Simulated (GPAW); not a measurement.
# ErH (Fm-3m) in GPAW: convergence with bands over the usual count

Aim: find how far bands over the usual count must go before the results for ErH settle, at r2SCAN. This setting moves, with any that are tied to it; all else stays.

Everything below comes from runs of GPAW 26.7.0. Logs are shortened: lines on timing, memory, paths and dates and some standing lists are left out, and cuts for length are marked. The log counts tension as positive stress, the text compression.

### 1 The crystal as given

It takes space group Fm-3m (No. 225, cubic). The conventional cell has a = 4.872 Å, b = 4.872 Å, c = 4.872 Å, α = 90.00°, β = 90.00°, γ = 90.00°. Er (site symmetry m-3m) has 6 H at 2.44 Å as nearest neighbours. Around H (site symmetry m-3m) lie 6 Er at 2.44 Å.

The cell comes from a database or a generator and needn't be the stable form of this composition.

### 2 With bands over the usual count 0.72

Contents of run.py:

```python
from ase.dft.bandgap import bandgap
from ase.io import read, write
from ase.units import GPa
from gpaw import GPAW, PW

atoms = read('POSCAR')
atoms.set_initial_magnetic_moments([3.0, 0.0])

calc = GPAW(mode=PW(800),
            xc='MGGA_X_R2SCAN+MGGA_C_R2SCAN',
            kpts={'size': (7, 7, 7), 'gamma': True},
            occupations={'name': 'fermi-dirac', 'width': 0.05},
            nbands=18,
            convergence={'density': 1e-05, 'energy': 1e-05},
            maxiter=100,
            txt='gpaw.txt')
atoms.calc = calc
energy = atoms.get_potential_energy()
forces = atoms.get_forces()
stress = atoms.get_stress()
calc.write('gs.gpw')
write('result.traj', atoms)
print(f'Energy: {energy:.6f} eV')
print('Forces (eV/A):')
print(forces.round(4))
print('Stress (GPa):', (stress / GPa).round(3))
print('Moments:', calc.get_magnetic_moments().round(3))
print('Fermi level:', round(calc.get_fermi_level(), 4), 'eV')
print(f'Gap: {bandgap(calc)[0]:.4f} eV, direct: {bandgap(calc, direct=True)[0]:.4f} eV')
```

Contents of POSCAR:

```
ErH
1.0
    0.0000000000      2.4358500000      2.4358500000
    2.4358500000      0.0000000000      2.4358500000
    2.4358500000      2.4358500000      0.0000000000
Er H
1 1
Direct
    0.0000000000      0.0000000000      0.0000000000
    0.5000000000      0.5000000000      0.5000000000
```

Potentials or basis: GPAW PAW data sets (gpaw-data 1.2.1), pw.

On the command line:

```
OMP_NUM_THREADS=1 python run.py
```

It took 4.7 min on 1 thread of Arm Neoverse V1, shared host; peak memory 0.98 GiB.

Results:

```yaml
Free_energy: -17.8200 eV
Pressure: 0.9 GPa
Band_gap_on_the_k_mesh: none (metal or under the smearing width)
Net_moment: 2.39 μB per cell
Site_moments: Er +2.46; H -0.00 μB
```

### 3 With bands over the usual count 0.8

run.py, as its differences from that of step 2:

```diff
@@ -12,3 +12,3 @@
             occupations={'name': 'fermi-dirac', 'width': 0.05},
-            nbands=18,
+            nbands=20,
             convergence={'density': 1e-05, 'energy': 1e-05},
```

POSCAR is that of step 2.

Potentials or basis: GPAW PAW data sets (gpaw-data 1.2.1), pw.

On the command line:

```
OMP_NUM_THREADS=1 python run.py
```

Run time: 5.3 min. Hardware: 1 thread of Arm Neoverse V1, shared host; peak memory 0.98 GiB.

Results (log left out):

| Property | Result |
| --- | --- |
| Free energy | -17.8200 eV |
| Pressure | 0.9 GPa |
| Band gap on the k mesh | none (metal or under the smearing width) |
| Net moment | 2.39 μB per cell |
| Site moments | Er +2.46; H -0.00 μB |

### 4 With bands over the usual count 0.9

run.py, as its differences from that of step 3:

```diff
@@ -12,3 +12,3 @@
             occupations={'name': 'fermi-dirac', 'width': 0.05},
-            nbands=20,
+            nbands=22,
             convergence={'density': 1e-05, 'energy': 1e-05},
```

POSCAR is that of step 3.

On the command line:

```
OMP_NUM_THREADS=1 python run.py
```

It took 5.4 min on 1 thread of Arm Neoverse V1, shared host; peak memory 0.99 GiB.

It converged, with:

```
Free energy            : -17.8200 eV
Pressure               : 0.9 GPa
Band gap on the k mesh : none (metal or under the smearing width)
Net moment             : 2.39 μB per cell
Site moments           : Er +2.46; H -0.00 μB
```

### 5 With bands over the usual count 1

run.py, as its differences from that of step 4:

```diff
@@ -12,3 +12,3 @@
             occupations={'name': 'fermi-dirac', 'width': 0.05},
-            nbands=22,
+            nbands=25,
             convergence={'density': 1e-05, 'energy': 1e-05},
```

POSCAR is that of step 4.

On the command line:

```
OMP_NUM_THREADS=1 python run.py
```

It took 5.9 min on 1 thread of Arm Neoverse V1, shared host; peak memory 0.98 GiB.

It converged, with:

```yaml
Free_energy: -17.8200 eV
Pressure: 0.9 GPa
Band_gap_on_the_k_mesh: none (metal or under the smearing width)
Net_moment: 2.39 μB per cell
Site_moments: Er +2.46; H -0.00 μB
```

### 6 With bands over the usual count 1.3

run.py, as its differences from that of step 5:

```diff
@@ -12,3 +12,3 @@
             occupations={'name': 'fermi-dirac', 'width': 0.05},
-            nbands=25,
+            nbands=32,
             convergence={'density': 1e-05, 'energy': 1e-05},
```

POSCAR is that of step 5.

Potentials or basis: GPAW PAW data sets (gpaw-data 1.2.1), pw.

On the command line:

```
OMP_NUM_THREADS=1 python run.py
```

gpaw.txt:

```text
__  _  _
 | _ |_)|_||  |
 |__||  | ||/\| - 26.7.0

Input parameters:
  mode=PW(ecut=800.0),
  convergence={'density': 1e-05, 'energy': 1e-05},
  kpts=MonkhorstPack(size=(7, 7, 7), gamma=True),
  maxiter=100,
  nbands=32,
  occupations=Occupations(name='fermi-dirac', width=0.05),
  xc=XC(name='MGGA_X_R2SCAN+MGGA_C_R2SCAN')

Diagonalizing LCAO Hamiltonian
Converting LCAO to pw mode

               H

       Er

Atoms  # Å, Bohr magnetons
|   | symbol |        x |        y |        z |    initial magnetic moments |
|---|--------|----------|----------|----------|-----------------------------|
| 0 |     Er | 0.000000 | 0.000000 | 0.000000 | ( 0.0000,  0.0000,  3.0000) |
| 1 |      H | 2.435850 | 2.435850 | 2.435850 | ( 0.0000,  0.0000,  0.0000) |

Unit cell  # Å
| periodic |        x |        y |        z |  lengths |    angles |
|----------|----------|----------|----------|----------|-----------|
|      yes | 0.000000 | 2.435850 | 2.435850 | 3.444812 | 60.000000 |
|      yes | 2.435850 | 0.000000 | 2.435850 | 3.444812 | 60.000000 |
|      yes | 2.435850 | 2.435850 | 0.000000 | 3.444812 | 60.000000 |

Number of symmetries: 48
Symmetry operations  # r_c * U_cc + t_c -> r_c
|    | kind |            matrix            |
|----|------|------------------------------|
|  0 |  σ   |  1, 0, 0,  1, 0,-1,  1,-1, 0 |
|  1 |  C2  |  1, 0, 0,  1,-1, 0,  1, 0,-1 |
|  2 |  E   |  1, 0, 0,  0, 1, 0,  0, 0, 1 |
|  3 |  σ   |  1, 0, 0,  0, 0, 1,  0, 1, 0 |
|  4 |  C4  |  1, 0,-1,  1, 0, 0,  1,-1, 0 |
|  5 |  S6  |  1, 0,-1,  1,-1, 0,  1, 0, 0 |
|  6 |  σ   |  1, 0,-1,  0, 1,-1,  0, 0,-1 |
|  7 |  C3  |  1, 0,-1,  0, 0,-1,  0, 1,-1 |
|  8 |  S6  |  1,-1, 0,  1, 0, 0,  1, 0,-1 |
|  9 |  C4  |  1,-1, 0,  1, 0,-1,  1, 0, 0 |
| 10 |  C3  |  1,-1, 0,  0,-1, 1,  0,-1, 0 |
| 11 |  σ   |  1,-1, 0,  0,-1, 0,  0,-1, 1 |
[... 188 lines left out ...]
|iter:  18| |  -17.764172 | -5.08 | -3.19 |  +2.3496|
|iter:  19| |  -17.763651 | -5.64 | -3.53 |  +2.3561|
|iter:  20| |  -17.764000 | -6.24 | -3.91 |  +2.3558|
|iter:  21| |  -17.764277 | -5.99 | -3.95 |  +2.3615|
|iter:  22| |  -17.764261 | -5.94 | -3.89 |  +2.3715|
|iter:  23| |  -17.764391c| -6.33 | -3.91 |  +2.3755|
|iter:  24| |  -17.764446c| -5.84 | -4.05 |  +2.3850|
|iter:  25| |  -17.764519c| -5.76 | -4.11 |  +2.3970|
|iter:  26| |  -17.764469c| -5.86 | -4.14 |  +2.4065|
|iter:  27| |  -17.764424c| -5.94 | -4.29 |  +2.3984|
|iter:  28| |  -17.764412c| -6.74 | -4.06 |  +2.3931|
|iter:  29| |  -17.764400c| -7.55c| -4.58 |  +2.3911|
|iter:  30| |  -17.764400c| -8.71c| -5.02c|  +2.3913|

Converged in 30 steps
Energy contributions relative to reference atoms: (reference = -356109.319869)

Energy contributions:
  Kinetic:         -43.293989
  Coulomb:          40.893858
  Zero:              0.402878
  External:          0.000000
  Xc:              -15.711577
  Entropy:          -0.111140
  Spinorbit:         0.000000
  ----------------------------
  Free energy:     -17.819969
  Extrapolated:    -17.764400

dipole moment: (-24.162767, -24.162767, -24.162767)  # |e|*Ang

Total magnetic moment: (0.000000, 0.000000, 2.391273)

Local magnetic moments
|        x |        y |         z |
|----------|----------|-----------|
| 0.000000 | 0.000000 |  2.462681 |  # Er   0
| 0.000000 | 0.000000 | -0.002353 |  # H    1

Fermi level: 9.400
Eigenvalues  # (at kpt = [0.000, 0.000, 0.000])
| band index |      eig [eV] | occ [0-1] |      eig [eV] | occ [0-1] |
|------------|---------------|-----------|---------------|-----------|
|          0 |       -41.563 |     1.000 |       -40.243 |     1.000 |
|        ... |               |           |               |           |
|          2 |       -14.590 |     1.000 |       -13.713 |     1.000 |
|          3 |       -14.590 |     1.000 |       -13.713 |     1.000 |
|          4 |         1.103 |     1.000 |         1.107 |     1.000 |
|          5 |         5.965 |     1.000 |         9.081 |     0.998 |
|          6 |         6.713 |     1.000 |         9.081 |     0.998 |
|          7 |         6.713 |     1.000 |         9.081 |     0.998 |
[... 8 lines left out ...]
|         16 |        15.020 |     0.000 |        15.163 |     0.000 |
|         17 |        15.935 |     0.000 |        15.832 |     0.000 |
|        ... |               |           |               |           |
|         31 |        47.050 |     0.000 |        47.427 |     0.000 |

No gap
No difference between direct/indirect transitions

Forces  # eV/Ang
|       x |        y |        z |
|---------|----------|----------|
| 0.00000 |  0.00000 |  0.00000 |  # Er   0
| 0.00000 | -0.00000 | -0.00000 |  # H    1

Stress tensor  # eV/Ang^3
|         x |         y |         z |
|-----------|-----------|-----------|
| -0.005848 |  0.000000 |  0.000000 |
|  0.000000 | -0.005848 | -0.000000 |
|  0.000000 | -0.000000 | -0.005848 |

# Writing to gs.gpw (mode='')
```

stdout:

```text
Energy: -17.764400 eV
Forces (eV/A):
[[ 0.  0.  0.]
 [ 0. -0. -0.]]
Stress (GPa): [-0.937 -0.937 -0.937 -0.     0.     0.   ]
Moments: [ 2.463e+00 -2.000e-03]
Fermi level: 9.3999 eV
Gap: 0.0000 eV, direct: 0.0000 eV
```

Run time: 7.3 min. Hardware: 1 thread of Arm Neoverse V1, shared host; peak memory 0.99 GiB.

Results:

```yaml
Free_energy: -17.8200 eV
Pressure: 0.9 GPa
Band_gap_on_the_k_mesh: none (metal or under the smearing width)
Net_moment: 2.39 μB per cell
Site_moments: Er +2.46; H -0.00 μB
```

### 7 With bands over the usual count 1.7

run.py, as its differences from that of step 6:

```diff
@@ -12,3 +12,3 @@
             occupations={'name': 'fermi-dirac', 'width': 0.05},
-            nbands=32,
+            nbands=42,
             convergence={'density': 1e-05, 'energy': 1e-05},
```

POSCAR is that of step 6.

On the command line:

```
OMP_NUM_THREADS=1 python run.py
```

Wall time 84 s (1 thread of Arm Neoverse V1, shared host).

The run was cut off at its time limit.

### 8 The series at a glance

```tsv
bands over the usual count	energy less the tightest run, at zero smearing (meV/atom)	SCF cycles	CPU time (s)	peak memory (GiB)
0.72	0.00	33	280	0.98
0.8	0.00	34	320	0.98
0.9	0.00	32	320	0.99
1	0.00	31	350	0.98
1.3	0.00	30	440	0.99
1.7	timed out after 84 s	-	-	-
```

Against the tightest run, the energy stays within 1 meV/atom from 0.72 on. The tightest run that finished is the yardstick and may itself not be fully converged.

Caveats: one-centre terms of the f shell are cut off; the magnetic or orbital state may not be the lowest; the PAW data sets were made with another functional, which shifts forces and pressure a little; spin-orbit coupling is left out, which moves the levels of the heavy elements; without U or exact exchange the f levels are misplaced, which can close gaps and shift moments and volumes.
